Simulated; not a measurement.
# AlGaH (doublet): one geometry, many settings

What do other methods and options give for AlGaH (doublet) at this geometry, and how long do they take?

Computed with an electronic-structure code, Gaussian basis. Level: the settings change from run to run.

23 further runs of the same task are left out: 2 for a known fault of the program, 7 that didn't finish, 14 set aside as unsound or not needed.

### 1 The system

The geometry is a PBE0/def2-TZVP stationary point (not a proven minimum) of the parent state, kept for this charge and spin. No spin-orbit coupling is included. The filled d shell of Ga may be among the frozen orbitals whatever the setting's name suggests; the logs give the count.

3 atoms, charge 0, spin multiplicity 2.

Atoms are counted from 1 here; the program's logs count them from 0.

Bond lengths: Al1–Ga2 2.308 Å, Ga2–H3 1.559 Å. Angles: Al1–Ga2–H3 180.0°.

Coordinates:

```
Al    0.0000    0.0000    2.0585
Ga    0.0000    0.0000   -0.2499
H     0.0000    0.0000   -1.8086
```

### 2 MP2 on UHF/6-31G

in.yaml reads:

```yaml
crystal:
  periodic: [false, false, false]
  atoms:
    - {symbol: Al, position_ang: [0.000000, 0.000000, 2.058500]}
    - {symbol: Ga, position_ang: [0.000000, 0.000000, -0.249900]}
    - {symbol: H, position_ang: [0.000000, 0.000000, -1.808600]}
basis:
  gaussian: {orbitals: 6-31G}
magnetization: {spin_polarized: true, initial_magnetization: 1}
correlation: {method: mp2, electrons: valence}
scf: {lower_state_search: light}
output: {forces: true}
```

Command:

```sh
$ dft run in.yaml --threads 1 --pin off --events-out ev --progress --plain --max-ram 2393MiB
```

Log (excerpt; [...] marks lines left out):

```text
Functional definition: HF
  name "HF"
  cite "Fock, Z. Phys. 61, 126 (1930) doi:10.1007/BF01340294"
  parent pbe
[...]
420 factors; integrals over basis functions are off by at most 5.8e-4 eV
[...]
mean field -58921.36557371 eV, -2165.3202464978 hartree, gradient 1.8e-6 eV, S^2 1.320974; 23 other end points of the search recorded, 0 dependent functions left out
14 core orbitals not correlated: weight in the atoms' cores, before any rotation towards them, 1.000 or more for the frozen orbitals, at most 0.000 for the correlated occupied ones
reference -58921.36557371 eV, -2165.3202464978 hartree; 9, 8 occupied and 21, 22 virtual orbitals, 420 factors
second order -5.93014711 eV of doubles, -0.00000000 eV of singles
[...]
WARN: the results are in doubt because the forces break the atoms' symmetry
Total energy: -58927.29572082 eV, -2165.5381753844 hartree
Atom 0 at     0.000000     0.000000     2.058500 Å, force     0.000000    -0.018796     2.746147 eV/Å
Atom 1 at     0.000000     0.000000    -0.249900 Å, force    -0.000000     0.046633    -2.264535 eV/Å
Atom 2 at     0.000000     0.000000    -1.808600 Å, force    -0.000000    -0.027837    -0.481611 eV/Å
Dipole moment:    -0.000000    -0.008548    -0.209351 e Å
In doubt: the forces break the atoms' symmetry
```

Wall time 4.8 s (1 thread of Arm Neoverse V1, shared host).

From the report: ⟨S²⟩ of the determinant 1.321 (pure doublet: 0.75). The determinant is far from a pure spin state, so its energy mixes those of several spin states (harmless only where they are near-degenerate, as at dissociation). The program marks this result as in doubt; its last lines say why.

### 3 CASCI(3,5)/cc-pVDZ

in.yaml reads:

```yaml
crystal:
  periodic: [false, false, false]
  atoms:
    - {symbol: Al, position_ang: [0.000000, 0.000000, 2.058500]}
    - {symbol: Ga, position_ang: [0.000000, 0.000000, -0.249900]}
    - {symbol: H, position_ang: [0.000000, 0.000000, -1.808600]}
basis:
  gaussian: {orbitals: cc-pVDZ}
magnetization: {spin_polarized: false, initial_magnetization: 1}
correlation: {active_space: {window: {electrons: 3, orbitals: 5}, fixed_orbitals: true}}
scf: {lower_state_search: off}
output: {forces: true}
```

Same command.

Log (excerpt; [...] marks lines left out):

```text
Functional definition: HF
  name "HF"
  cite "Fock, Z. Phys. 61, 126 (1930) doi:10.1007/BF01340294"
  parent pbe
[...]
548 factors; integrals over basis functions are off by at most 1.0e-3 eV
[...]
mean field -58930.08159998 eV, -2165.6405545551 hartree, gradient 1.5e-6 eV, S^2 0.750000; 0 other end points of the search recorded, 0 dependent functions left out
reference -58930.08159998 eV, -2165.6405545551 hartree; 23, 22 occupied and 27, 28 virtual orbitals, 548 factors
state -58930.24231158 eV, -2165.6464605976 hartree
[...]
Total energy: -58930.24231158 eV, -2165.6464605976 hartree
Atom 0 at     0.000000     0.000000     2.058500 Å, force     0.000000     0.000000     2.825006 eV/Å
Atom 1 at     0.000000     0.000000    -0.249900 Å, force    -0.000000    -0.000000    -2.403856 eV/Å
Atom 2 at     0.000000     0.000000    -1.808600 Å, force     0.000000    -0.000000    -0.421151 eV/Å
Dipole moment:     0.000000     0.000000    -0.293306 e Å
Checks for a lower state left out: starts, cluster_reference, orbital_swaps, neighbouring_geometries, increment
```

Run time: 1.2 s. Hardware: 1 thread of Arm Neoverse V1, shared host.

From the report: 14 determinants; active occupations 1.96, 1.00, 0.03, 0.01, 0.00.

### 4 CASSCF(1,3)/6-31G

in.yaml reads:

```yaml
crystal:
  periodic: [false, false, false]
  atoms:
    - {symbol: Al, position_ang: [0.000000, 0.000000, 2.058500]}
    - {symbol: Ga, position_ang: [0.000000, 0.000000, -0.249900]}
    - {symbol: H, position_ang: [0.000000, 0.000000, -1.808600]}
basis:
  gaussian: {orbitals: 6-31G}
magnetization: {spin_polarized: false, initial_magnetization: 1}
correlation: {active_space: {window: {electrons: 1, orbitals: 3}}}
```

The command is unchanged.

Log (excerpt; [...] marks lines left out):

```text
Functional definition: HF
  name "HF"
  cite "Fock, Z. Phys. 61, 126 (1930) doi:10.1007/BF01340294"
  parent pbe
[...]
420 factors; integrals over basis functions are off by at most 5.8e-4 eV
[...]
mean field -58921.19349114 eV, -2165.3139225801 hartree, gradient 2.7e-6 eV, S^2 0.750000; 13 other end points of the search recorded, 0 dependent functions left out
reference -58921.19349114 eV, -2165.3139225801 hartree; 23, 22 occupied and 21, 22 virtual orbitals, 420 factors
state -58921.19349114 eV, -2165.3139225801 hartree
Total energy: -58921.19349114 eV, -2165.3139225801 hartree
```

Run time: 7 s. Hardware: 1 thread of Arm Neoverse V1, shared host.

From the report: 3 determinants; active occupations 1.00, 0.00, 0.00. With so small a space the active step adds no correlation: the energy is the mean field's.

### 5 CCSD(T) on ROHF/def2-SVPD

in.yaml, as its differences from that of step 4:

```diff
@@ -7,4 +7,5 @@
 basis:
-  gaussian: {orbitals: 6-31G}
+  gaussian: {orbitals: def2-SVPD, fitting: {mean_field: def2-universal-jkfit}}
 magnetization: {spin_polarized: false, initial_magnetization: 1}
-correlation: {active_space: {window: {electrons: 1, orbitals: 3}}}
+correlation: {method: ccsd_t, electrons: outside_noble_gas}
+output: {forces: true}
```

Launched as before.

Log (excerpt; [...] marks lines left out):

```text
Functional definition: HF
  name "HF"
  cite "Fock, Z. Phys. 61, 126 (1930) doi:10.1007/BF01340294"
  parent pbe
[...]
412 factors; integrals over basis functions are off by at most 3.6e-1 eV
[...]
mean field -58922.02281972 eV, -2165.3443998432 hartree, gradient 1.1e-6 eV, S^2 0.750000; 9 other end points of the search recorded, 0 dependent functions left out
[...]
determinant -58922.02281972 eV, -2165.3443998432 hartree, with singles and doubles -58925.53974154 eV, -2165.4736443361 hartree
determinant -58920.77146925 eV, -2165.2984135618 hartree, with singles and doubles -58924.29680511 eV, -2165.4279672651 hartree
determinant -58918.68579790 eV, -2165.2217665531 hartree, with singles and doubles -58922.47374541 eV, -2165.3609710568 hartree
determinant -58918.61260233 eV, -2165.2190766656 hartree, with singles and doubles -58922.49422370 eV, -2165.3617236198 hartree
[...]
unrestricted determinant -58922.25737013 eV, -2165.3530194118 hartree, S^2 1.3663
19 core orbitals not correlated: weight in the atoms' cores, before any rotation towards them, 0.998 or more for the frozen orbitals, at most 0.002 for the correlated occupied ones
reference -58922.02281972 eV, -2165.3443998432 hartree; 4, 3 occupied and 47, 48 virtual orbitals, 412 factors
second order -2.60851019 eV of doubles, -0.03518937 eV of singles
cycle   1  -3.49294374 eV  change   -3.2e-8 eV  update   3.2e-6
[...]
cycle   4  -3.49294342 eV  change    3.8e-8 eV  update   7.5e-7
perturbative correction -0.11604650 eV, -0.0042646303 hartree
[...]
Total energy: -58925.63180964 eV, -2165.4770277766 hartree
Atom 0 at     0.000000     0.000000     2.058500 Å, force     0.000000     0.000001     2.886150 eV/Å
Atom 1 at     0.000000     0.000000    -0.249900 Å, force    -0.000000    -0.000001    -2.142340 eV/Å
Atom 2 at     0.000000     0.000000    -1.808600 Å, force     0.000000     0.000001    -0.743810 eV/Å
Dipole moment:     0.000000    -0.000000    -0.256893 e Å
```

Wall time 17 s (1 thread of Arm Neoverse V1, shared host).

From the report: correlation -3.6090 eV; T1 0.022; largest double amplitude 0.08.

### 6 CCSD(T) on UHF/cc-pVDZ

in.yaml reads:

```yaml
crystal:
  periodic: [false, false, false]
  atoms:
    - {symbol: Al, position_ang: [0.000000, 0.000000, 2.058500]}
    - {symbol: Ga, position_ang: [0.000000, 0.000000, -0.249900]}
    - {symbol: H, position_ang: [0.000000, 0.000000, -1.808600]}
basis:
  gaussian: {orbitals: cc-pVDZ}
magnetization: {spin_polarized: true, initial_magnetization: 1}
correlation: {method: ccsd_t, electrons: valence}
```

The command is unchanged.

Log (excerpt; [...] marks lines left out):

```text
Functional definition: HF
  name "HF"
  cite "Fock, Z. Phys. 61, 126 (1930) doi:10.1007/BF01340294"
  parent pbe
[...]
548 factors; integrals over basis functions are off by at most 1.0e-3 eV
[...]
mean field -58930.30844335 eV, -2165.6488908952 hartree, gradient 2.3e-6 eV, S^2 1.358222; 24 other end points of the search recorded, 0 dependent functions left out
determinant -58930.30844335 eV, -2165.6488908952 hartree, with singles and doubles -58933.97525655 eV, -2165.7836437950 hartree
determinant -58929.70567360 eV, -2165.6267395158 hartree, with singles and doubles -58933.28174688 eV, -2165.7581577847 hartree
determinant -58929.67390340 eV, -2165.6255719823 hartree, with singles and doubles -58933.25549154 eV, -2165.7571929188 hartree
determinant -58929.07409574 eV, -2165.6035294574 hartree, with singles and doubles -58932.76433941 eV, -2165.7391434110 hartree
determinant -58927.20741579 eV, -2165.5349302347 hartree, with singles and doubles -58930.91025240 eV, -2165.6710069700 hartree
determinant -58927.16235653 eV, -2165.5332743373 hartree, with singles and doubles -58930.83137560 eV, -2165.6681083013 hartree
determinant -58927.07914118 eV, -2165.5302162295 hartree, with singles and doubles -58930.97450327 eV, -2165.6733681461 hartree
determinant -58930.14592829 eV, -2165.6429185771 hartree, with singles and doubles -58934.05655976 eV, -2165.7866316327 hartree
14 core orbitals not correlated: weight in the atoms' cores, before any rotation towards them, 1.000 or more for the frozen orbitals, at most 0.000 for the correlated occupied ones
reference -58930.30844335 eV, -2165.6488908952 hartree; 9, 8 occupied and 27, 28 virtual orbitals, 548 factors
second order -2.75746096 eV of doubles, -0.00000000 eV of singles
cycle   1  -3.67042317 eV  change   -3.6e-3 eV  update   1.2e-2
[...]
cycle  14  -3.72543103 eV  change    1.4e-5 eV  update   1.4e-5
perturbative correction -0.15475334 eV, -0.0056870802 hartree
Total energy: -58934.18862771 eV, -2165.7914850404 hartree
```

Run time: 18 s. Hardware: 1 thread of Arm Neoverse V1, shared host.

From the report: ⟨S²⟩ of the determinant 1.358 (pure doublet: 0.75); correlation -3.8802 eV; T1 0.072; largest double amplitude 0.07. The determinant is far from a pure spin state, so its energy mixes those of several spin states (harmless only where they are near-degenerate, as at dissociation).

### 7 CASSCF(3,10)/def2-SVP

in.yaml reads:

```yaml
crystal:
  periodic: [false, false, false]
  atoms:
    - {symbol: Al, position_ang: [0.000000, 0.000000, 2.058500]}
    - {symbol: Ga, position_ang: [0.000000, 0.000000, -0.249900]}
    - {symbol: H, position_ang: [0.000000, 0.000000, -1.808600]}
basis:
  gaussian: {orbitals: def2-SVP}
magnetization: {spin_polarized: false, initial_magnetization: 1}
correlation: {active_space: {window: {electrons: 3, orbitals: 10}, states: [{multiplicity: 2, weights: [1, 1, 0.5, 1]}], root: 2}}
```

The command is unchanged.

Log (excerpt; [...] marks lines left out):

```text
Functional definition: HF
  name "HF"
  cite "Fock, Z. Phys. 61, 126 (1930) doi:10.1007/BF01340294"
  parent pbe
[...]
851 factors; integrals over basis functions are off by at most 1.5e-7 eV
[...]
mean field -58921.96574954 eV, -2165.3423025526 hartree, gradient 1.9e-6 eV, S^2 0.750000; 10 other end points of the search recorded, 0 dependent functions left out
reference -58921.96574954 eV, -2165.3423025526 hartree; 23, 22 occupied and 32, 33 virtual orbitals, 851 factors
state -58922.89167128 eV, -2165.3763295490 hartree
state -58922.87371545 eV, -2165.3756696843 hartree
state -58921.56922493 eV, -2165.3277305421 hartree
state -58921.55825982 eV, -2165.3273275818 hartree
Total energy: -58921.56922493 eV, -2165.3277305421 hartree
```

It took 38 s on 1 thread of Arm Neoverse V1, shared host.

From the report: 450 determinants; active occupations (of the averaged states) 1.49, 0.72, 0.67, 0.05, 0.05, 0.02, 0.00, 0.00, 0.00, 0.00.

### 8 All runs side by side

 † marks a result that the program doubts.

| level | correlated | functions | energy (eV) | time |
| --- | --- | --- | --- | --- |
| MP2 on UHF/6-31G † | valence | 44 | -58927.2957 | 4.8 s |
| CASCI(3,5)/cc-pVDZ |  | 50 | -58930.2423 | 1.2 s |
| CASSCF(1,3)/6-31G |  | 44 | -58921.1935 | 7 s |
| CCSD(T) on ROHF/def2-SVPD | outside noble gas | 70 | -58925.6318 | 17 s |
| CCSD(T) on UHF/cc-pVDZ | valence | 50 | -58934.1886 | 18 s |
| CASSCF(3,10)/def2-SVP (excited root 2 of an average) |  | 55 | -58921.5692 | 38 s |

### 9 What came out

| quantity | value |
| --- | --- |
| runs | 6 |
| quickest | CASCI(3,5)/cc-pVDZ, 1.2 s |
| slowest | CASSCF(3,10)/def2-SVP (excited root 2 of an average), 38 s |

In words: Total energies in different bases, with other cores or another treatment of relativity can't be set against each other. CASSCF(3,10)/def2-SVP (excited root 2 of an average) took 31 times as long as CASCI(3,5)/cc-pVDZ; the jobs differ in more than the method.
